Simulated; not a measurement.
# HfRu: other elements on the same sites

Program: an electronic-structure code. Level of theory: DFT r2SCAN, scalar-relativistic, plane waves, PAW. These are calculated values, not measurements.

## (1) The starting structure

The structure is cubic, space group Pm-3m (No. 221). Conventional cell: a = 3.231 Å, b = 3.231 Å, c = 3.231 Å, α = 90.00°, β = 90.00°, γ = 90.00°. Around Hf (site symmetry m-3m) lie 8 Ru at 2.80 Å. Ru (site symmetry m-3m) has 8 Hf at 2.80 Å as nearest neighbours.

Coordinates:

```
CELL_PARAMETERS angstrom
3.23084 0.00000 0.00000
0.00000 3.23084 0.00000
0.00000 0.00000 3.23084
ATOMIC_POSITIONS crystal
Hf 0.00000 0.00000 0.00000
Ru 0.50000 0.50000 0.50000
```

This cell was relaxed beforehand with the same method: volume 16.86 Å³/atom, gap on the mesh none (metal).

## (2) Swap Hf → Ti

TiRu starts from the relaxed positions of HfRu, with all lengths scaled by 0.968 from the atoms' radii.

## (3) A first look on a coarse mesh (TiRu)

input.yaml reads:

```yaml
crystal:
  lattice:
    - [3.1259074707, 0.0, 0.0]
    - [0.0, 3.1259074707, 0.0]
    - [0.0, 0.0, 3.1259074707]
  atoms:
    - { symbol: Ti, position: [0.0, 0.0, 0.0] }
    - { symbol: Ru, position: [0.5, 0.5, 0.5] }
basis:
  ecutwfc: 500
kpoints:
  mp_grid: { grid: [6, 6, 6] }
hamiltonian:
  xc: r2scan
scf:
  occupations: { method: gaussian, width: 0.1 }
output:
  forces: true
  stress: true
  eigenvalues: true
```

Q: Estimate wall time and peak memory on 1 thread of an Arm CPU, shared host.

About 2.5 s, with a peak of 0.35 GiB.
